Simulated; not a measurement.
# TiClO (quartet): from a generated start to a stationary point

Aim: relax a generated start of TiClO (quartet) and see which bonds hold.

The runs use an electronic-structure code, Gaussian basis; UKS PBE0/def2-SVP.

### 1 The starting structure

3 atoms, charge 0, spin multiplicity 4.

Atoms are counted from 1 here; the program's logs count them from 0.

Bond lengths: O1–Ti2 1.589 Å, Ti2–Cl3 2.146 Å. Angles: O1–Ti2–Cl3 106.6°.

The start is a generated structure. Sticks and bond lists go by distance. 

### 2 Relaxation

in.yaml

```yaml
crystal:
  periodic: [false, false, false]
  atoms:
    - {symbol: O, position_ang: [0.490740, 1.100600, 1.067260]}
    - {symbol: Ti, position_ang: [-0.360310, -0.097950, 0.464580]}
    - {symbol: Cl, position_ang: [1.044480, -1.604200, -0.138470]}
basis:
  gaussian: {orbitals: def2-SVP}
magnetization: {spin_polarized: true, initial_magnetization: 3}
hamiltonian: {xc: pbe0}
relax: {f_tol: 0.01, max_steps: 150}
```

Command:

```console
dft run in.yaml --threads 1 --pin off --events-out ev --progress --plain --max-ram 24576MiB --backend cuda --devices 0, --max-vram 18GiB
```

Standard output:

```text
Functional definition: PBE0
  name "PBE0"
  cite "Adamo & Barone, J. Chem. Phys. 110, 6158 (1999) doi:10.1063/1.478522"
  cite "Perdew, Burke & Ernzerhof, Phys. Rev. Lett. 77, 3865 (1996) doi:10.1103/PhysRevLett.77.3865"
  parent pbe
  parameter a = 0.25
  parameter kappa = 0.804
  parameter beta = 0.06672455060314922
  exchange = (1 - a)*pbe_x(kappa = kappa, mu = beta*pi^2/3) + a*exact_x
  correlation = pbe_c(beta = beta)
707 factors; integrals over basis functions are off by at most 1.3e-4 eV
mean field evaluation 1: about -37651.5517 eV, gradient 4.6e1 eV
mean field evaluation 2: about -37542.0413 eV, gradient 1.4e2 eV
mean field evaluation 4: about -37659.9736 eV, gradient 2.2e1 eV
mean field evaluation 8: about -37662.6385 eV, gradient 5.1e-1 eV
mean field evaluation 16: about -37662.6846 eV, gradient 9.7e-3 eV
mean field evaluation 32: about -37662.6846 eV, gradient 3.3e-5 eV
mean field -37662.68462658 eV, -1384.0781313423 hartree, gradient 8.2e-6 eV, S^2 3.756640; 5 other end points of the search recorded, 0 dependent functions left out
the calculation of the forces begins
reference -37662.68467691 eV, -1384.0781331919 hartree; 25, 22 occupied and 38, 41 virtual orbitals, 707 factors
relax step   1: F+E_penalty+E_count = -37662.68462658 eV  Δ(F+E_penalty+E_count) = +0.000e0 eV  max|allowed force component| = 5.737e0 eV/Å  Δτ_max = 0.0000 Å  (154 SCF iters, accepted)
these checks for a lower state are left out or cut short: starts, cluster_reference, orbital_swaps, neighbouring_geometries, increment
707 factors; integrals over basis functions are off by at most 1.2e-4 eV
mean field evaluation 64: about -37663.2994 eV, gradient 7.5e-3 eV
mean field -37663.29944586 eV, -1384.1007255339 hartree, gradient 3.9e-6 eV, S^2 3.754628; 0 other end points of the search recorded, 0 dependent functions left out
the calculation of the forces begins
reference -37663.29949613 eV, -1384.1007273813 hartree; 25, 22 occupied and 38, 41 virtual orbitals, 707 factors
relax step   2: F+E_penalty+E_count = -37663.29944586 eV  Δ(F+E_penalty+E_count) = -6.148e-1 eV  max|allowed force component| = 3.730e0 eV/Å  Δτ_max = 0.1212 Å  (98 SCF iters, accepted)
these checks for a lower state are left out or cut short: starts, cluster_reference, orbital_swaps, neighbouring_geometries, increment
707 factors; integrals over basis functions are off by at most 1.7e-4 eV
mean field evaluation 96: about -37663.7375 eV, gradient 1.2e-2 eV
mean field -37663.73773272 eV, -1384.1168322791 hartree, gradient 1.2e-8 eV, S^2 3.755423; 1 other end points of the search recorded, 0 dependent functions left out
the calculation of the forces begins
reference -37663.73778578 eV, -1384.1168342291 hartree; 25, 22 occupied and 38, 41 virtual orbitals, 707 factors
relax step   3: F+E_penalty+E_count = -37663.73773272 eV  Δ(F+E_penalty+E_count) = -4.383e-1 eV  max|allowed force component| = 8.751e-1 eV/Å  Δτ_max = 0.1918 Å  (334 SCF iters, accepted)
these checks for a lower state are left out or cut short: starts, cluster_reference, orbital_swaps, neighbouring_geometries, increment
707 factors; integrals over basis functions are off by at most 1.9e-4 eV
mean field evaluation 128: about -37663.8007 eV, gradient 2.6e-1 eV
mean field -37663.80103612 eV, -1384.1191586362 hartree, gradient 1.2e-8 eV, S^2 3.755596; 0 other end points of the search recorded, 0 dependent functions left out
the calculation of the forces begins
reference -37663.80108971 eV, -1384.1191606055 hartree; 25, 22 occupied and 38, 41 virtual orbitals, 707 factors
relax step   4: F+E_penalty+E_count = -37663.80103612 eV  Δ(F+E_penalty+E_count) = -6.330e-2 eV  max|allowed force component| = 2.328e-1 eV/Å  Δτ_max = 0.0974 Å  (211 SCF iters, accepted)
these checks for a lower state are left out or cut short: starts, cluster_reference, orbital_swaps, neighbouring_geometries, increment
707 factors; integrals over basis functions are off by at most 2.0e-4 eV
mean field evaluation 160: about -37663.8194 eV, gradient 2.0e-3 eV
mean field -37663.81940817 eV, -1384.1198337964 hartree, gradient 3.9e-10 eV, S^2 3.755763; 0 other end points of the search recorded, 0 dependent functions left out
the calculation of the forces begins
reference -37663.81946256 eV, -1384.1198357955 hartree; 25, 22 occupied and 38, 41 virtual orbitals, 707 factors
relax step   5: F+E_penalty+E_count = -37663.81940817 eV  Δ(F+E_penalty+E_count) = -1.837e-2 eV  max|allowed force component| = 1.276e-1 eV/Å  Δτ_max = 0.1087 Å  (289 SCF iters, accepted)
these checks for a lower state are left out or cut short: starts, cluster_reference, orbital_swaps, neighbouring_geometries, increment
707 factors; integrals over basis functions are off by at most 2.0e-4 eV
mean field evaluation 192: about -37663.8202 eV, gradient 6.6e-3 eV
mean field evaluation 224: about -37663.8202 eV, gradient 1.2e-8 eV
mean field -37663.82023651 eV, -1384.1198642375 hartree, gradient 1.1e-10 eV, S^2 3.755681; 0 other end points of the search recorded, 0 dependent functions left out
the calculation of the forces begins
reference -37663.82029067 eV, -1384.1198662280 hartree; 25, 22 occupied and 38, 41 virtual orbitals, 707 factors
relax step   6: F+E_penalty+E_count = -37663.82023651 eV  Δ(F+E_penalty+E_count) = -8.283e-4 eV  max|allowed force component| = 2.749e-2 eV/Å  Δτ_max = 0.0157 Å  (551 SCF iters, accepted)
these checks for a lower state are left out or cut short: starts, cluster_reference, orbital_swaps, neighbouring_geometries, increment
707 factors; integrals over basis functions are off by at most 2.0e-4 eV
mean field -37663.82027606 eV, -1384.1198656908 hartree, gradient 6.9e-6 eV, S^2 3.755695; 0 other end points of the search recorded, 0 dependent functions left out
the calculation of the forces begins
reference -37663.82033027 eV, -1384.1198676830 hartree; 25, 22 occupied and 38, 41 virtual orbitals, 707 factors
relax step   7: F+E_penalty+E_count = -37663.82027606 eV  Δ(F+E_penalty+E_count) = -3.955e-5 eV  max|allowed force component| = 4.816e-4 eV/Å  Δτ_max = 0.0019 Å  (96 SCF iters, accepted)
707 factors; integrals over basis functions are off by at most 2.0e-4 eV
mean field evaluation 256: about -37663.8158 eV, gradient 5.5e-2 eV
mean field evaluation 288: about -37663.8170 eV, gradient 1.6e-2 eV
mean field evaluation 320: about -37663.8116 eV, gradient 6.8e-1 eV
mean field -37663.82027606 eV, -1384.1198656908 hartree, gradient 6.9e-6 eV, S^2 3.755695; 5 other end points of the search recorded, 0 dependent functions left out
the calculation of the forces begins
reference -37663.82033027 eV, -1384.1198676830 hartree; 25, 22 occupied and 38, 41 virtual orbitals, 707 factors
Total energy: -37663.82033027 eV, -1384.1198676830 hartree
Atom 0 at     0.271840     1.510711     1.241659 Å, force    -0.000167     0.000482     0.000210 eV/Å
Atom 1 at    -0.068143    -0.150344     0.458781 Å, force     0.000397    -0.000454    -0.000184 eV/Å
Atom 2 at     0.971213    -1.961917    -0.307070 Å, force    -0.000230    -0.000027    -0.000027 eV/Å
Dipole moment:    -0.453319     0.068447     0.003107 e Å
```

Wall time 93 s (1 × NVIDIA H100 80GB HBM3 with 1 thread of AMD EPYC 7R13 (Zen 3), shared host); peak host memory 2.7 GiB.

Step by step:

| step | energy from step 1 (eV) | largest force component (eV/Å) |
| --- | --- | --- |
| 1 | 0.0000 | 5.7370 |
| 2 | -0.6148 | 3.7302 |
| 3 | -1.0531 | 0.8751 |
| 4 | -1.1164 | 0.2328 |
| 5 | -1.1348 | 0.1276 |
| 6 | -1.1356 | 0.0275 |
| 7 | -1.1356 | 0.0005 |

Bond lengths before and after, largest changes first:

```csv
bond,before (Å),after (Å),change (Å)
O1–Ti2,1.589,1.868,+0.279
Ti2–Cl3,2.146,2.225,+0.078
```

Mulliken charges at the end point, from the report:

| atom | value (e) |
| --- | --- |
| O1 | -0.40 |
| Ti2 | 0.72 |
| Cl3 | -0.33 |

At the end: Bond lengths: O1–Ti2 1.868 Å, Ti2–Cl3 2.225 Å. Angles: O1–Ti2–Cl3 141.6°.

### 3 Outcome

| quantity | value |
| --- | --- |
| steps | 7 |
| energy gained | 1.136 eV |
| shift from the start (rms) | 0.407 Å |
| total energy | -37663.8203 eV |
| dipole moment | 2.20 D |
| ⟨S²⟩ | 3.756 |

**Reading.** The bonds of the start are those of the end. O1–Ti2 went from 1.589 to 1.868 Å. No vibrations were run, so this is a stationary point, not a proven minimum, and this spin need not be the ground state's.
